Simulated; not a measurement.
# Cl2GaGeH3: a few steps of dynamics

What does Cl2GaGeH3 do in its first 30 fs with a Nosé-Hoover thermostat, with the temperature set to 300 K?

The runs use an electronic-structure code, Gaussian basis; revPBE/def2-SVP.

## Step 1: The geometry

An earlier PBE0-D4 in a triple-zeta def2 set relaxation fixed the geometry.

SMILES `[Cl][Ga]([Cl])[GeH3]`, 7 atoms, charge 0, spin multiplicity 1.

Atoms are counted from 1 here; the program's logs count them from 0.

Bond lengths: Cl1–Ga2 2.142 Å, Ga2–Cl3 2.141 Å, Ga2–Ge4 2.427 Å, Ge4–H5 1.533 Å, Ge4–H6 1.534 Å, Ge4–H7 1.535 Å. Angles: Cl1–Ga2–Cl3 113.6°, Cl1–Ga2–Ge4 122.7°, Cl3–Ga2–Ge4 123.6°, Ga2–Ge4–H5 109.9°, Ga2–Ge4–H6 109.2°, Ga2–Ge4–H7 108.4°, H5–Ge4–H6 110.2°, H5–Ge4–H7 109.7°, H6–Ge4–H7 109.3°.

## Step 2: Dynamics

The input, in.yaml:

```yaml
crystal:
  periodic: [false, false, false]
  atoms:
    - {symbol: Cl, position_ang: [-0.859882, -2.502744, 1.452279]}
    - {symbol: Ga, position_ang: [0.410183, -1.127097, 0.411675]}
    - {symbol: Cl, position_ang: [2.401790, -1.855297, 0.113286]}
    - {symbol: Ge, position_ang: [-0.360332, 1.038393, -0.368490]}
    - {symbol: H, position_ang: [0.840424, 1.927048, -0.713126]}
    - {symbol: H, position_ang: [-1.210636, 1.696706, 0.725309]}
    - {symbol: H, position_ang: [-1.221547, 0.822980, -1.620933]}
basis:
  gaussian: {orbitals: def2-SVP}
magnetization: {spin_polarized: true, initial_magnetization: 0}
hamiltonian: {xc: {name: revPBE}}
md: {timestep: 1 fs, n_steps: 30, ensemble: nvt_nose_hoover, temperature: 300, initial_velocities: maxwell_boltzmann, seed: 531}
```

The run is started by

```sh
> dft run in.yaml --threads 4 --pin off --events-out ev --progress --plain --max-ram 10444MiB
```

Output:

```text
Functional definition: revPBE
  name "revPBE"
  cite "Zhang & Yang, Phys. Rev. Lett. 80, 890 (1998) doi:10.1103/PhysRevLett.80.890"
  cite "Perdew, Burke & Ernzerhof, Phys. Rev. Lett. 77, 3865 (1996) doi:10.1103/PhysRevLett.77.3865"
  parameter kappa = 1.245
  parameter beta = 0.06672455060314922
  exchange = pbe_x(kappa = kappa, mu = beta*pi^2/3)
  correlation = pbe_c(beta = beta)
1270 factors; their error is unknown
mean field evaluation 1: about -133957.1671 eV, gradient 2.6e1 eV
mean field evaluation 2: about -133953.9905 eV, gradient 4.1e1 eV
mean field evaluation 4: about -133959.2671 eV, gradient 1.1e0 eV
mean field evaluation 8: about -133959.1981 eV, gradient 2.9e-2 eV
mean field -133959.19814455 eV, -4922.9097310065 hartree, gradient 6.0e-5 eV, S^2 0.000000; 0 other end points of the search recorded, 0 dependent functions left out
the calculation of the forces begins
reference -133959.19819305 eV, -4922.9097327887 hartree; 50, 50 occupied and 65, 65 virtual orbitals, 1270 factors
md step     0: t =     0.00 fs  T =   300.0 K  F+E_penalty+E_count = -133959.19814455 eV  E_kin = 0.193890 eV  conserved = -133959.00425455 eV  (26 SCF iters)
these checks for a lower state are left out or cut short: starts, cluster_reference, orbital_swaps, neighbouring_geometries, increment
1270 factors; their error is unknown
mean field evaluation 16: about -133959.2675 eV, gradient 2.9e-3 eV
mean field -133959.19331103 eV, -4922.9095533777 hartree, gradient 1.2e-5 eV, S^2 0.000000; 0 other end points of the search recorded, 0 dependent functions left out
the calculation of the forces begins
reference -133959.19335951 eV, -4922.9095551593 hartree; 50, 50 occupied and 65, 65 virtual orbitals, 1270 factors
md step     1: t =     1.00 fs  T =   292.8 K  F+E_penalty+E_count = -133959.19331103 eV  E_kin = 0.189216 eV  conserved = -133959.00409482 eV  (26 SCF iters)
these checks for a lower state are left out or cut short: starts, cluster_reference, orbital_swaps, neighbouring_geometries, increment
1270 factors; their error is unknown
mean field -133959.18730338 eV, -4922.9093326008 hartree, gradient 1.2e-5 eV, S^2 0.000000; 0 other end points of the search recorded, 0 dependent functions left out
the calculation of the forces begins
reference -133959.18735183 eV, -4922.9093343813 hartree; 50, 50 occupied and 65, 65 virtual orbitals, 1270 factors
md step     2: t =     2.00 fs  T =   283.6 K  F+E_penalty+E_count = -133959.18730338 eV  E_kin = 0.183301 eV  conserved = -133959.00400388 eV  (26 SCF iters)
[... from here on, the SCF cycles and remarks between the steps are left out ...]
md step     3: t =     3.00 fs  T =   274.8 K  F+E_penalty+E_count = -133959.18166565 eV  E_kin = 0.177624 eV  conserved = -133959.00404595 eV  (26 SCF iters)
md step     4: t =     4.00 fs  T =   265.8 K  F+E_penalty+E_count = -133959.17594693 eV  E_kin = 0.171774 eV  conserved = -133959.00418246 eV  (27 SCF iters)
md step     5: t =     5.00 fs  T =   253.7 K  F+E_penalty+E_count = -133959.16825607 eV  E_kin = 0.163982 eV  conserved = -133959.00429320 eV  (27 SCF iters)
md step     6: t =     6.00 fs  T =   236.4 K  F+E_penalty+E_count = -133959.15703104 eV  E_kin = 0.152787 eV  conserved = -133959.00427724 eV  (27 SCF iters)
md step     7: t =     7.00 fs  T =   214.2 K  F+E_penalty+E_count = -133959.14254751 eV  E_kin = 0.138467 eV  conserved = -133959.00413222 eV  (27 SCF iters)
md step     8: t =     8.00 fs  T =   190.5 K  F+E_penalty+E_count = -133959.12699462 eV  E_kin = 0.123129 eV  conserved = -133959.00394207 eV  (28 SCF iters)
md step     9: t =     9.00 fs  T =   169.5 K  F+E_penalty+E_count = -133959.11324395 eV  E_kin = 0.109542 eV  conserved = -133959.00380878 eV  (27 SCF iters)
md step    10: t =    10.00 fs  T =   154.2 K  F+E_penalty+E_count = -133959.10330633 eV  E_kin = 0.099658 eV  conserved = -133959.00379091 eV  (27 SCF iters)
md step    11: t =    11.00 fs  T =   145.0 K  F+E_penalty+E_count = -133959.09742330 eV  E_kin = 0.093729 eV  conserved = -133959.00388051 eV  (27 SCF iters)
md step    12: t =    12.00 fs  T =   139.9 K  F+E_penalty+E_count = -133959.09418412 eV  E_kin = 0.090405 eV  conserved = -133959.00401564 eV  (27 SCF iters)
md step    13: t =    13.00 fs  T =   135.6 K  F+E_penalty+E_count = -133959.09148045 eV  E_kin = 0.087657 eV  conserved = -133959.00411862 eV  (27 SCF iters)
md step    14: t =    14.00 fs  T =   129.9 K  F+E_penalty+E_count = -133959.08771358 eV  E_kin = 0.083937 eV  conserved = -133959.00413741 eV  (27 SCF iters)
md step    15: t =    15.00 fs  T =   122.2 K  F+E_penalty+E_count = -133959.08260981 eV  E_kin = 0.078975 eV  conserved = -133959.00406651 eV  (27 SCF iters)
md step    16: t =    16.00 fs  T =   114.3 K  F+E_penalty+E_count = -133959.07730811 eV  E_kin = 0.073875 eV  conserved = -133959.00394175 eV  (27 SCF iters)
md step    17: t =    17.00 fs  T =   109.2 K  F+E_penalty+E_count = -133959.07378084 eV  E_kin = 0.070544 eV  conserved = -133959.00382644 eV  (27 SCF iters)
md step    18: t =    18.00 fs  T =   109.4 K  F+E_penalty+E_count = -133959.07380408 eV  E_kin = 0.070686 eV  conserved = -133959.00379631 eV  (27 SCF iters)
md step    19: t =    19.00 fs  T =   115.5 K  F+E_penalty+E_count = -133959.07779216 eV  E_kin = 0.074678 eV  conserved = -133959.00389354 eV  (28 SCF iters)
md step    20: t =    20.00 fs  T =   125.4 K  F+E_penalty+E_count = -133959.08420612 eV  E_kin = 0.081030 eV  conserved = -133959.00407307 eV  (27 SCF iters)
md step    21: t =    21.00 fs  T =   134.8 K  F+E_penalty+E_count = -133959.09027448 eV  E_kin = 0.087092 eV  conserved = -133959.00421647 eV  (27 SCF iters)
md step    22: t =    22.00 fs  T =   140.4 K  F+E_penalty+E_count = -133959.09376349 eV  E_kin = 0.090725 eV  conserved = -133959.00422691 eV  (27 SCF iters)
md step    23: t =    23.00 fs  T =   141.9 K  F+E_penalty+E_count = -133959.09444250 eV  E_kin = 0.091698 eV  conserved = -133959.00410237 eV  (27 SCF iters)
md step    24: t =    24.00 fs  T =   142.0 K  F+E_penalty+E_count = -133959.09414921 eV  E_kin = 0.091762 eV  conserved = -133959.00392544 eV  (27 SCF iters)
md step    25: t =    25.00 fs  T =   144.7 K  F+E_penalty+E_count = -133959.09556777 eV  E_kin = 0.093502 eV  conserved = -133959.00379624 eV  (28 SCF iters)
md step    26: t =    26.00 fs  T =   152.9 K  F+E_penalty+E_count = -133959.10068508 eV  E_kin = 0.098850 eV  conserved = -133959.00377500 eV  (27 SCF iters)
md step    27: t =    27.00 fs  T =   167.3 K  F+E_penalty+E_count = -133959.10983205 eV  E_kin = 0.108149 eV  conserved = -133959.00385959 eV  (28 SCF iters)
md step    28: t =    28.00 fs  T =   185.9 K  F+E_penalty+E_count = -133959.12168098 eV  E_kin = 0.120130 eV  conserved = -133959.00399944 eV  (27 SCF iters)
md step    29: t =    29.00 fs  T =   205.2 K  F+E_penalty+E_count = -133959.13401405 eV  E_kin = 0.132646 eV  conserved = -133959.00412757 eV  (27 SCF iters)
these checks for a lower state are left out or cut short: starts, cluster_reference, orbital_swaps, neighbouring_geometries, increment
1270 factors; their error is unknown
mean field -133959.14477019 eV, -4922.9077695348 hartree, gradient 1.9e-5 eV, S^2 0.000000; 0 other end points of the search recorded, 0 dependent functions left out
the calculation of the forces begins
reference -133959.14481849 eV, -4922.9077713099 hartree; 50, 50 occupied and 65, 65 virtual orbitals, 1270 factors
1270 factors; their error is unknown
mean field evaluation 192: about -133959.2227 eV, gradient 3.1e-2 eV
mean field -133959.14477019 eV, -4922.9077695348 hartree, gradient 1.9e-5 eV, S^2 0.000000; 1 other end points of the search recorded, 0 dependent functions left out
the calculation of the forces begins
reference -133959.14481849 eV, -4922.9077713099 hartree; 50, 50 occupied and 65, 65 virtual orbitals, 1270 factors
md step    30: t =    30.00 fs  T =   222.3 K  F+E_penalty+E_count = -133959.14477019 eV  E_kin = 0.143688 eV  conserved = -133959.00419124 eV  (28 SCF iters)
Total energy: -133959.14481849 eV, -4922.9077713099 hartree
Atom 0 at    -0.908183    -2.519287     1.503879 Å, force     0.322286     0.243638    -0.220324 eV/Å
Atom 1 at     0.423605    -1.136433     0.382528 Å, force    -0.457743    -0.407228     0.159092 eV/Å
Atom 2 at     2.463160    -1.871427     0.117669 Å, force    -0.064141     0.024013     0.012185 eV/Å
Atom 3 at    -0.382954     1.060950    -0.372528 Å, force     0.571796     0.146419     0.911403 eV/Å
Atom 4 at     0.961069     1.847826    -0.348719 Å, force    -0.097061     0.129533    -0.275249 eV/Å
Atom 5 at    -1.219958     1.672779     0.797676 Å, force    -0.095151    -0.129101    -0.248250 eV/Å
Atom 6 at    -1.090912     1.095653    -1.719533 Å, force    -0.179985    -0.007274    -0.338857 eV/Å
Dipole moment:    -0.173333     0.517399    -0.262230 e Å
```

It took 19 s on 4 threads of AMD EPYC 9R45, shared host.

## Step 3: Frames and traces

Every 2 steps, with energies from the start:

| time (fs) | T (K) | potential (meV) | conserved (meV) | Cl1–Ga2 (Å) |
| --- | --- | --- | --- | --- |
| 0.0 | 300 | 0.0 | 0.00 | 2.142 |
| 2.0 | 284 | 10.8 | 0.25 | 2.148 |
| 4.0 | 266 | 22.2 | 0.07 | 2.155 |
| 6.0 | 236 | 41.1 | -0.02 | 2.162 |
| 8.0 | 191 | 71.2 | 0.31 | 2.169 |
| 10.0 | 154 | 94.8 | 0.46 | 2.176 |
| 12.0 | 140 | 104.0 | 0.24 | 2.184 |
| 14.0 | 130 | 110.4 | 0.12 | 2.190 |
| 16.0 | 114 | 120.8 | 0.31 | 2.197 |
| 18.0 | 109 | 124.3 | 0.46 | 2.203 |
| 20.0 | 125 | 113.9 | 0.18 | 2.208 |
| 22.0 | 140 | 104.4 | 0.03 | 2.213 |
| 24.0 | 142 | 104.0 | 0.33 | 2.217 |
| 26.0 | 153 | 97.5 | 0.48 | 2.220 |
| 28.0 | 186 | 76.5 | 0.26 | 2.222 |
| 30.0 | 222 | 53.4 | 0.06 | 2.223 |

Positions (Å) and forces (eV/Å) at 30.0 fs:

```xyz
7

Cl   -0.908   -2.519    1.504    0.322    0.244   -0.220
Ga    0.424   -1.136    0.383   -0.458   -0.407    0.159
Cl    2.463   -1.871    0.118   -0.064    0.024    0.012
Ge   -0.383    1.061   -0.373    0.572    0.146    0.911
H     0.961    1.848   -0.349   -0.097    0.130   -0.275
H    -1.220    1.673    0.798   -0.095   -0.129   -0.248
H    -1.091    1.096   -1.720   -0.180   -0.007   -0.339
```

## Step 4: Outcome

| quantity | value |
| --- | --- |
| length | 30 steps of 1.0 fs |
| temperature, first and last frame | 300, 222 K |
| temperature, second half | mean 146 K, from 109 to 222 K |
| swing of the potential | 124 meV |
| largest change of the conserved energy | 0.48 meV |
| range of Cl1–Ga2 | 2.142 to 2.223 Å |

**Reading.** From 300 K at the start the temperature swings between 109 and 300 K: with 7 atoms it has no steady value yet; energy flows between kinetic and potential parts, and any thermostat adds or takes heat. The conserved energy moves by 0.48 meV, 0.4 % of the potential's swing, so the step is short enough for this stretch. Cl1–Ga2 swings most, by 0.08 Å; no bond breaks. A run of 30 fs gives no averages.
